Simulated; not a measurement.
**CrAgO2: relaxation and properties**

This session takes CrAgO2 and sets out to find the equilibrium cell, compute bands, density of states and charges and get the carriers' masses.

Method: DFT PBE+U, scalar-relativistic, plane waves, PAW.

**Experimental background.**

“Magneto-elastic coupling and unconventional magnetic ordering in triangular multiferroic AgCrS2”, 2010, arxiv:1009.2616 quotes, for a bulk crystal of CrAgO2: lattice constant a 2.9843 ± 0.0004 Å.

How close the calculation comes is told below.

## Step 1: Starting point

The structure is trigonal, space group R-3m (No. 166). The conventional cell has a = 2.985 Å, b = 2.985 Å, c = 18.510 Å, α = 90.00°, β = 90.00°, γ = 120.00°. Cr (site symmetry -3m) is surrounded by 6 O at 2.00 Å. Around Ag (site symmetry -3m) lie 2 O at 2.07 Å. Around O (site symmetry 3m) lie 3 Cr at 2.00 Å and 1 Ag at 2.07 Å.

Coordinates:

```xyz
4
Lattice="1.4925 0.8617 6.1700 -1.4925 0.8617 6.1700 0.0000 -1.7234 6.1700" Properties=species:S:1:pos:R:3 pbc="T T T"
Cr    0.0000    0.0000    9.2550
Ag    0.0000    0.0000    0.0000
O     0.0000    0.0000    2.0713
O     0.0000    0.0000   16.4387
```

Source of the structure: the Crystallography Open Database.

## Step 2: A first look at the start

input.yaml reads:

```yaml
crystal:
  lattice:
    - [1.4925, 0.8616952768, 6.17]
    - [-1.4925, 0.8616952768, 6.17]
    - [0.0, -1.7233905535, 6.17]
  atoms:
    - { symbol: Cr, position: [0.5, 0.5, 0.5], spin: 3.0 }
    - { symbol: Ag, position: [0.0, 0.0, 0.0] }
    - { symbol: O, position: [0.1119, 0.1119, 0.1119] }
    - { symbol: O, position: [0.8881, 0.8881, 0.8881] }
basis:
  ecutwfc: 420
kpoints:
  mp_grid: { grid: [9, 9, 9] }
hamiltonian:
  xc: pbe
  hubbard: { sites: [{ species: Cr, l: d, u_eff: 3.7 }] }
scf:
  occupations: { method: gaussian, width: 0.1 }
  lower_state_search: "off"
output:
  forces: true
  stress: true
  eigenvalues: true
  populations: true
magnetization:
  spin_polarized: true
```

Launch:

```
> dft run input.yaml --threads 1 --pin off --max-ram 2560MiB --backend cpu --events-out ev --progress --plain --runs-dir out
```

The log of the run (excerpt; [...] marks lines left out):

```text
[...]
SCF converged after 14 iterations
an eigenvalue changed by more than its tolerance at an iteration that met the thresholds in force, so the SCF went on 1 time: the last check found none over its tolerance
Magnetization: 3.0000 μB (24.0000 up, 21.0000 down)
Absolute magnetization: 3.2038 μB (∫|ρ↑−ρ↓|, with the PAW one-centre terms)
Spin contamination: 0.0325 ħ² per cell (⟨S²⟩ above its minimum at these occupations)
Per-site moments (μB) at R_I (Å): [(2.4945587739650295, 0.8247654129979781), (0.002204520001048736, 0.8543984625000001), (-0.03780689699839147, 0.8247654129979783), (-0.03780689699839132, 0.8247654129979781)]
Free energy (F): -12101.460722 eV
[...]
  atom   1  Cr    -0.00000000     0.00000000     0.00000000
  atom   2  Ag     0.00000000    -0.00000000    -0.00000000
  atom   3  O      0.00000000     0.00000000     0.26142749
  atom   4  O      0.00000000    -0.00000000    -0.26142749
[...]
--- Stress (GPa, compression-positive) ---
        7.022383       0.000000       0.000000
        0.000000       7.022383      -0.000000
        0.000000      -0.000000       6.662634
  P = ⅓ Tr σ = 6.9025 GPa (69.025 kbar)
--- Band table (eV; the first three rows and the last of 170) ---
[...]
Occupation matrices written to <dir>
--- Löwdin populations: 4 sites ---
  site symbol       q [e]    m [muB]
     0     Cr     12.7080     2.9809
     1     Ag     18.4582     0.0384
     2      O      6.8214    -0.0331
     3      O      6.8214    -0.0331
  spilling = 0.004246 (of n_electrons = 45.000000)
```

Wall time 52 s (1 thread of Arm Neoverse N1, shared host); peak memory 0.53 GiB.

Per atom:

| atom | moment in the atom's sphere (μB) | Löwdin electrons |
| --- | --- | --- |
| Cr1 | 2.49 | 12.71 |
| Ag2 | 0.00 | 18.46 |
| O3 | -0.04 | 6.82 |
| O4 | -0.04 | 6.82 |

The Löwdin counts miss 0.19 of the 45 electrons, which the atomic orbitals do not span, so they are no charges.

The probe gives pressure 6.9 GPa, largest force 0.26 eV/Å, gap on this mesh 1.70 eV. The gap decides the next run's mesh: 12×12×12 points and a smearing of 0.02 eV.

(Continued in part 2 of 4.)
